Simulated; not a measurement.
# GaH₄+ (singlet): one geometry, many settings at distance H3–H5 = 0.911 Å

Aim: run GaH₄+ (singlet) at one geometry under a spread of methods and options, and see what each costs and gives.

Program: an electronic-structure code, Gaussian basis. Level of theory: the settings change from run to run. These are calculated values, not measurements.

45 further runs of the same task are left out: 24 for a known fault of the program, 16 that didn't finish, 5 set aside as unsound or not needed.

### 1 The system

The geometry derives from a PBE0/def2-TZVP stationary point (not a proven minimum). One bond is set to the value named and the two fragments are kept rigid. No spin-orbit coupling is included. The filled d shell of Ga may be among the frozen orbitals whatever the setting's name suggests; the logs give the count.

5 atoms, charge 1, spin multiplicity 1.

Atoms are counted from 1 here; the program's logs count them from 0.

Bond lengths: Ga1–H2 1.527 Å, Ga1–H4 1.527 Å. Angles: H2–Ga1–H4 169.3°.

### 2 HF/6-31G

File in.yaml:

```yaml
crystal:
  periodic: [false, false, false]
  atoms:
    - {symbol: Ga, position_ang: [0.000000, 0.001995, -0.055194]}
    - {symbol: H, position_ang: [0.000000, 1.522668, -0.197915]}
    - {symbol: H, position_ang: [0.000000, 0.384517, 2.106890]}
    - {symbol: H, position_ang: [0.000000, -1.518678, -0.197915]}
    - {symbol: H, position_ang: [0.000000, -0.526483, 2.106890]}
basis:
  gaussian: {orbitals: 6-31G}
total_charge: 1
magnetization: {spin_polarized: false}
hamiltonian: {xc: hf}
output: {orbitals: {seedname: orbitals}}
```

Started as:

```
> dft run in.yaml --threads 1 --pin off --events-out ev --progress --plain --max-ram 2393MiB
```

Output:

```text
Functional definition: HF
  name "HF"
  cite "Fock, Z. Phys. 61, 126 (1930) doi:10.1007/BF01340294"
  parent pbe
  exchange = exact_x
  correlation = 0
380 factors; integrals over basis functions are off by at most 9.2e-4 eV
mean field evaluation 1: about -52378.7605 eV, gradient 7.7e0 eV
mean field evaluation 2: about -52378.7592 eV, gradient 7.7e0 eV
mean field evaluation 4: about -52379.0874 eV, gradient 8.6e-1 eV
mean field evaluation 8: about -52379.0885 eV, gradient 7.2e-6 eV
mean field -52379.08846155 eV, -1924.8959971405 hartree, gradient 8.8e-6 eV, S^2 0.000000; 0 other end points of the search recorded, 0 dependent functions left out
reference -52379.08846155 eV, -1924.8959971405 hartree; 17, 17 occupied and 20, 20 virtual orbitals, 380 factors
Total energy: -52379.08846155 eV, -1924.8959971405 hartree
```

It took 0.33 s on 1 thread of Arm Neoverse V1, shared host.

### 3 CCSDT(Q) on RHF/6-31G*

Changes to in.yaml since step 2:

```diff
@@ -9,6 +9,7 @@
 basis:
-  gaussian: {orbitals: 6-31G}
+  gaussian: {orbitals: "6-31G*"}
 total_charge: 1
 magnetization: {spin_polarized: false}
-hamiltonian: {xc: hf}
-output: {orbitals: {seedname: orbitals}}
+hamiltonian: {pseudopotentials: {relativity: scalar}}
+correlation: {method: ccsdt_q, electrons: outside_noble_gas, diis_vectors: 1}
+scf: {lower_state_search: off}
```

Same command.

Output, shortened:

```text
Functional definition: HF
  name "HF"
  cite "Fock, Z. Phys. 61, 126 (1930) doi:10.1007/BF01340294"
  parent pbe
[...]
747 factors; integrals over basis functions are off by at most 1.5e-7 eV
[...]
mean field -52795.17479669 eV, -1940.1868879237 hartree, gradient 5.9e-6 eV, S^2 0.000000; 0 other end points of the search recorded, 0 dependent functions left out
14 core orbitals not correlated: weight in the atoms' cores, before any rotation towards them, 0.997 or more for the frozen orbitals, at most 0.001 for the correlated occupied ones
reference -52795.17479669 eV, -1940.1868879237 hartree; 3, 3 occupied and 26, 26 virtual orbitals, 747 factors
second order -1.64919419 eV of doubles, -0.00000000 eV of singles
cycle   1  -2.07036344 eV  change   -4.2e-1 eV  update   5.6e-2
[...]
cycle  15  -2.31305563 eV  change   -1.7e-7 eV  update   4.1e-7
perturbative correction -0.00068041 eV, -0.0000250046 hartree
Total energy: -52797.48853274 eV, -1940.2719161549 hartree
Relativity: scalar
Checks for a lower state left out: stability, starts, cluster_reference, orbital_swaps, neighbouring_geometries, increment
```

Run time: 1.6 s. Hardware: 1 thread of Arm Neoverse V1, shared host.

From the report: correlation -2.3137 eV; T1 0.012; largest double amplitude 0.09.

### 4 CCSD(T) on UHF/def2-SVPD

Changes to in.yaml since step 3:

```diff
@@ -9,7 +9,5 @@
 basis:
-  gaussian: {orbitals: "6-31G*"}
+  gaussian: {orbitals: def2-SVPD}
 total_charge: 1
-magnetization: {spin_polarized: false}
-hamiltonian: {pseudopotentials: {relativity: scalar}}
-correlation: {method: ccsdt_q, electrons: outside_noble_gas, diis_vectors: 1}
-scf: {lower_state_search: off}
+magnetization: {spin_polarized: true, initial_magnetization: 0}
+correlation: {method: ccsd_t, electrons: outside_noble_gas}
```

Same command.

Output, shortened:

```text
Functional definition: HF
  name "HF"
  cite "Fock, Z. Phys. 61, 126 (1930) doi:10.1007/BF01340294"
  parent pbe
[...]
684 factors; integrals over basis functions are off by at most 1.5e-3 eV
[...]
mean field -52381.78269451 eV, -1924.9950083758 hartree, gradient 4.4e-7 eV, S^2 0.000000; 0 other end points of the search recorded, 0 dependent functions left out
14 core orbitals not correlated: weight in the atoms' cores, before any rotation towards them, 0.997 or more for the frozen orbitals, at most 0.001 for the correlated occupied ones
reference -52381.78269451 eV, -1924.9950083758 hartree; 3, 3 occupied and 53, 53 virtual orbitals, 684 factors
second order -2.24787350 eV of doubles, -0.00000000 eV of singles
cycle   1  -2.73356804 eV  change   -4.9e-1 eV  update   5.3e-2
[...]
cycle   9  -2.94551643 eV  change    3.7e-6 eV  update   2.0e-6
perturbative correction -0.02948320 eV, -0.0010834874 hartree
Total energy: -52384.75769414 eV, -1925.1043375956 hartree
```

Wall time 1.8 s (1 thread of Arm Neoverse V1, shared host).

From the report: ⟨S²⟩ of the determinant 0.000 (pure singlet: 0.00); correlation -2.9750 eV; T1 0.009; largest double amplitude 0.06.

### 5 CCSD on UHF/cc-pVDZ

Changes to in.yaml since step 4:

```diff
@@ -9,5 +9,6 @@
 basis:
-  gaussian: {orbitals: def2-SVPD}
+  gaussian: {orbitals: cc-pVDZ}
 total_charge: 1
 magnetization: {spin_polarized: true, initial_magnetization: 0}
-correlation: {method: ccsd_t, electrons: outside_noble_gas}
+hamiltonian: {pseudopotentials: {relativity: scalar}}
+correlation: {method: ccsd, electrons: outside_noble_gas}
```

Same command.

Output, shortened:

```text
Functional definition: HF
  name "HF"
  cite "Fock, Z. Phys. 61, 126 (1930) doi:10.1007/BF01340294"
  parent pbe
[...]
494 factors; integrals over basis functions are off by at most 1.3e-3 eV
[...]
mean field -52796.74162439 eV, -1940.2444677796 hartree, gradient 4.2e-6 eV, S^2 0.000000; 1 other end points of the search recorded, 0 dependent functions left out
14 core orbitals not correlated: weight in the atoms' cores, before any rotation towards them, 0.997 or more for the frozen orbitals, at most 0.001 for the correlated occupied ones
reference -52796.74162439 eV, -1940.2444677796 hartree; 3, 3 occupied and 30, 30 virtual orbitals, 494 factors
second order -2.17181826 eV of doubles, -0.00000000 eV of singles
cycle   1  -2.66038533 eV  change   -4.9e-1 eV  update   5.3e-2
[...]
cycle   8  -2.87472726 eV  change   -4.9e-6 eV  update   6.9e-6
Total energy: -52799.61635165 eV, -1940.3501120579 hartree
Relativity: scalar
```

Run time: 1 s. Hardware: 1 thread of Arm Neoverse V1, shared host.

From the report: ⟨S²⟩ of the determinant 0.000 (pure singlet: 0.00); correlation -2.8747 eV; T1 0.009; largest double amplitude 0.08.

### 6 CCSD on UHF/cc-pVDZ

Changes to in.yaml since step 5:

```diff
@@ -12,3 +12,3 @@
 magnetization: {spin_polarized: true, initial_magnetization: 0}
-hamiltonian: {pseudopotentials: {relativity: scalar}}
-correlation: {method: ccsd, electrons: outside_noble_gas}
+correlation: {method: ccsd, electrons: valence}
+scf: {lower_state_search: full}
```

Launched as before.

Output, shortened:

```text
Functional definition: HF
  name "HF"
  cite "Fock, Z. Phys. 61, 126 (1930) doi:10.1007/BF01340294"
  parent pbe
[...]
494 factors; integrals over basis functions are off by at most 1.3e-3 eV
[...]
mean field -52387.59273100 eV, -1925.2085232786 hartree, gradient 6.9e-7 eV, S^2 0.000000; 0 other end points of the search recorded, 0 dependent functions left out
9 core orbitals not correlated: weight in the atoms' cores, before any rotation towards them, 1.000 or more for the frozen orbitals, at most 0.000 for the correlated occupied ones
reference -52387.59273100 eV, -1925.2085232786 hartree; 8, 8 occupied and 30, 30 virtual orbitals, 494 factors
second order -2.67802450 eV of doubles, -0.00000000 eV of singles
cycle   1  -3.15782870 eV  change   -4.8e-1 eV  update   5.8e-2
[...]
cycle   8  -3.39881019 eV  change   -1.2e-5 eV  update   8.5e-6
Total energy: -52390.99154119 eV, -1925.3334272492 hartree
```

Run time: 1.8 s. Hardware: 1 thread of Arm Neoverse V1, shared host.

From the report: ⟨S²⟩ of the determinant 0.000 (pure singlet: 0.00); correlation -3.3988 eV; T1 0.008; largest double amplitude 0.08.

### 7 NEVPT2(2,2)/def2-SVP

Changes to in.yaml since step 6:

```diff
@@ -9,6 +9,4 @@
 basis:
-  gaussian: {orbitals: cc-pVDZ}
+  gaussian: {orbitals: def2-SVP}
 total_charge: 1
-magnetization: {spin_polarized: true, initial_magnetization: 0}
-correlation: {method: ccsd, electrons: valence}
-scf: {lower_state_search: full}
+correlation: {method: sc_nevpt2, electrons: outside_noble_gas, active_space: {window: {electrons: 2, orbitals: 2}}}
```

The command is unchanged.

Output, shortened:

```text
Functional definition: HF
  name "HF"
  cite "Fock, Z. Phys. 61, 126 (1930) doi:10.1007/BF01340294"
  parent pbe
[...]
529 factors; integrals over basis functions are off by at most 1.5e-3 eV
[...]
mean field -52381.71883405 eV, -1924.9926615472 hartree, gradient 6.5e-6 eV, S^2 0.000000; 0 other end points of the search recorded, 0 dependent functions left out
reference -52381.71883405 eV, -1924.9926615472 hartree; 17, 17 occupied and 35, 35 virtual orbitals, 529 factors
state -52382.31600696 eV, -1925.0146072467 hartree
state -52382.31600696 eV, -1925.0146072467 hartree; corrected -52383.99036598 eV, -1925.0761388057 hartree
state -52382.13273004 eV, -1925.0078719441 hartree
state -52382.13273004 eV, -1925.0078719441 hartree; corrected -52383.92161018 eV, -1925.0736120768 hartree
state -52382.31600696 eV, -1925.0146072467 hartree; corrected -52383.99036598 eV, -1925.0761388057 hartree
state -52382.13186595 eV, -1925.0078401896 hartree
state -52382.13186595 eV, -1925.0078401896 hartree; corrected -52383.92144623 eV, -1925.0736060518 hartree
state -52382.31600696 eV, -1925.0146072467 hartree; corrected -52383.99036598 eV, -1925.0761388057 hartree
[...]
Total energy: -52383.99036598 eV, -1925.0761388057 hartree
```

Run time: 2.5 s. Hardware: 1 thread of Arm Neoverse V1, shared host.

From the report: 4 determinants; active occupations 1.96, 0.04.

### 8 CCSDT on RHF/cc-pVDZ

Changes to in.yaml since step 7:

```diff
@@ -9,4 +9,6 @@
 basis:
-  gaussian: {orbitals: def2-SVP}
+  gaussian: {orbitals: cc-pVDZ}
 total_charge: 1
-correlation: {method: sc_nevpt2, electrons: outside_noble_gas, active_space: {window: {electrons: 2, orbitals: 2}}}
+magnetization: {spin_polarized: false}
+correlation: {method: ccsdt, electrons: valence}
+accuracy: high
```

Launched as before.

Output, shortened:

```text
Functional definition: HF
  name "HF"
  cite "Fock, Z. Phys. 61, 126 (1930) doi:10.1007/BF01340294"
  parent pbe
[...]
1019 factors; integrals over basis functions are off by at most 4.4e-9 eV
[...]
mean field -52387.59283107 eV, -1925.2085269560 hartree, gradient 1.7e-8 eV, S^2 0.000000; 0 other end points of the search recorded, 0 dependent functions left out
9 core orbitals not correlated: weight in the atoms' cores, before any rotation towards them, 1.000 or more for the frozen orbitals, at most 0.000 for the correlated occupied ones
reference -52387.59283107 eV, -1925.2085269560 hartree; 8, 8 occupied and 30, 30 virtual orbitals, 1019 factors
second order -2.67807221 eV of doubles, -0.00000000 eV of singles
cycle   1  -3.15784585 eV  change   -4.8e-1 eV  update   6.1e-2
[...]
cycle  20  -3.46903118 eV  change  -5.3e-10 eV  update   1.0e-9
Total energy: -52391.06186225 eV, -1925.3360115004 hartree
```

Wall time 12 s (1 thread of Arm Neoverse V1, shared host).

From the report: correlation -3.4690 eV; T1 0.008; largest double amplitude 0.08.

### 9 MRCISD+Q(4,4)/cc-pVDZ

Changes to in.yaml since step 8:

```diff
@@ -11,4 +11,4 @@
 total_charge: 1
-magnetization: {spin_polarized: false}
-correlation: {method: ccsdt, electrons: valence}
+correlation: {method: fic_mrcisd_q, electrons: outside_noble_gas, active_space: {window: {electrons: 4, orbitals: 4}}}
 accuracy: high
+scf: {lower_state_search: full}
```

The command is unchanged.

Output, shortened:

```text
Functional definition: HF
  name "HF"
  cite "Fock, Z. Phys. 61, 126 (1930) doi:10.1007/BF01340294"
  parent pbe
[...]
1019 factors; integrals over basis functions are off by at most 4.4e-9 eV
[...]
mean field -52387.59283107 eV, -1925.2085269560 hartree, gradient 1.7e-8 eV, S^2 0.000000; 0 other end points of the search recorded, 0 dependent functions left out
reference -52387.59283107 eV, -1925.2085269560 hartree; 17, 17 occupied and 30, 30 virtual orbitals, 1019 factors
state -52388.60787428 eV, -1925.2458291058 hartree
contracted CI cycle   1: correlation 0.00000000 eV, 0.0000000000 hartree, residual 1.02e1 eV
contracted CI cycle   2: correlation -1.75234073 eV, -0.0643973342 hartree, residual 1.94e0 eV
contracted CI cycle   3: correlation -1.82287576 eV, -0.0669894487 hartree, residual 6.13e-1 eV
contracted CI cycle   4: correlation -1.83061323 eV, -0.0672737955 hartree, residual 2.43e-1 eV
[...]
contracted CI cycle  10: correlation -2.24991671 eV, -0.0826829142 hartree, residual 3.20e-4 eV
contracted CI cycle  11: correlation -2.24991672 eV, -0.0826829143 hartree, residual 1.20e-4 eV
contracted CI cycle  12: correlation -2.24991672 eV, -0.0826829143 hartree, residual 4.28e-5 eV
contracted CI cycle  13: correlation -2.24991672 eV, -0.0826829143 hartree, residual 1.42e-5 eV
contracted CI cycle  14: correlation -2.24991672 eV, -0.0826829143 hartree, residual 4.40e-6 eV
state -52388.16326642 eV, -1925.2294900686 hartree; corrected -52390.52638951 eV, -1925.3163332401 hartree
state -52388.16326642 eV, -1925.2294900686 hartree; corrected -52390.52638951 eV, -1925.3163332401 hartree
the orbitals are reached from a further start. From the first start the search ends at -52388.60781482 eV, -1925.2458269209 hartree
WARN: the results are in doubt because another end's mean lies 0.445 eV lower, and its corrected mean 0.010 eV higher
Total energy: -52390.52638951 eV, -1925.3163332401 hartree
In doubt: another end's mean lies 0.445 eV lower, and its corrected mean 0.010 eV higher
```

Run time: 7 s. Hardware: 1 thread of Arm Neoverse V1, shared host.

From the report: 18 determinants; active occupations 2.00, 1.97, 0.03, 0.01. The program marks this result as in doubt; its last lines say why.

### 10 CCSDT(Q)/B on UHF/cc-pVDZ

Changes to in.yaml since step 9:

```diff
@@ -11,4 +11,4 @@
 total_charge: 1
-correlation: {method: fic_mrcisd_q, electrons: outside_noble_gas, active_space: {window: {electrons: 4, orbitals: 4}}}
-accuracy: high
-scf: {lower_state_search: full}
+magnetization: {spin_polarized: true, initial_magnetization: 0}
+correlation: {method: ccsdt_q_b, electrons: outside_noble_gas}
+output: {forces: true}
```

Same command.

Output, shortened:

```text
Functional definition: HF
  name "HF"
  cite "Fock, Z. Phys. 61, 126 (1930) doi:10.1007/BF01340294"
  parent pbe
[...]
916 factors; integrals over basis functions are off by at most 2.5e-7 eV
[...]
mean field -52387.59283103 eV, -1925.2085269547 hartree, gradient 8.9e-7 eV, S^2 0.000000; 0 other end points of the search recorded, 0 dependent functions left out
14 core orbitals not correlated: weight in the atoms' cores, before any rotation towards them, 0.997 or more for the frozen orbitals, at most 0.001 for the correlated occupied ones
reference -52387.59283103 eV, -1925.2085269547 hartree; 3, 3 occupied and 30, 30 virtual orbitals, 916 factors
second order -2.16962963 eV of doubles, -0.00000000 eV of singles
cycle   1  -2.65813911 eV  change   -4.9e-1 eV  update   5.5e-2
[...]
cycle  12  -2.90642964 eV  change    5.1e-8 eV  update   2.2e-7
perturbative correction -0.00072606 eV, -0.0000266823 hartree
[...]
Total energy: -52390.49998673 eV, -1925.3153629560 hartree
Atom 0 at     0.000000     0.001995    -0.055194 Å, force     0.000000    -0.056906     0.086895 eV/Å
Atom 1 at     0.000000     1.522668    -0.197915 Å, force    -0.000000     0.253306    -0.055180 eV/Å
Atom 2 at     0.000000     0.384517     2.106890 Å, force    -0.000000    -2.981689     0.069490 eV/Å
Atom 3 at     0.000000    -1.518678    -0.197915 Å, force     0.000000    -0.247994    -0.115538 eV/Å
Atom 4 at     0.000000    -0.526483     2.106890 Å, force    -0.000000     3.033283     0.014333 eV/Å
Dipole moment:    -0.000000    -0.007465     0.241933 e Å
```

It took 33 s on 1 thread of Arm Neoverse V1, shared host; peak memory 0.58 GiB.

From the report: ⟨S²⟩ of the determinant 0.000 (pure singlet: 0.00); correlation -2.9072 eV; T1 0.009; largest double amplitude 0.08.

### 11 The runs in one table

Where basis and cores are those of an earlier FCI/cc-pVDZ run (-52390.5003 eV), and the state is the same kind, the miss against it is given. † marks a result that the program doubts.

```
                                  level         correlated  functions  energy (eV)  from FCI (meV)    time
                               HF/6-31G                            37  -52379.0885                  0.33 s
CCSDT(Q) on RHF/6-31G* (relativity set)  outside noble gas         43  -52797.4885                   1.6 s
               CCSD(T) on UHF/def2-SVPD  outside noble gas         70  -52384.7577                   1.8 s
   CCSD on UHF/cc-pVDZ (relativity set)  outside noble gas         47  -52799.6164                     1 s
                    CCSD on UHF/cc-pVDZ            valence         47  -52390.9915                   1.8 s
                   NEVPT2(2,2)/def2-SVP  outside noble gas         52  -52383.9904                   2.5 s
                   CCSDT on RHF/cc-pVDZ            valence         47  -52391.0619                    12 s
                MRCISD+Q(4,4)/cc-pVDZ †  outside noble gas         47  -52390.5264           -26.1     7 s
              CCSDT(Q)/B on UHF/cc-pVDZ  outside noble gas         47  -52390.5000             0.3    33 s
```

### 12 Outcome

```
quantity                            value
    runs                                9
quickest                 HF/6-31G, 0.33 s
 slowest  CCSDT(Q)/B on UHF/cc-pVDZ, 33 s
```

Total energies in different bases, with other cores or another treatment of relativity can't be set against each other. CCSDT(Q)/B on UHF/cc-pVDZ took 99 times as long as HF/6-31G; the jobs differ in more than the method. Among the correlated runs with a miss given, it spans -26 to +0 meV.
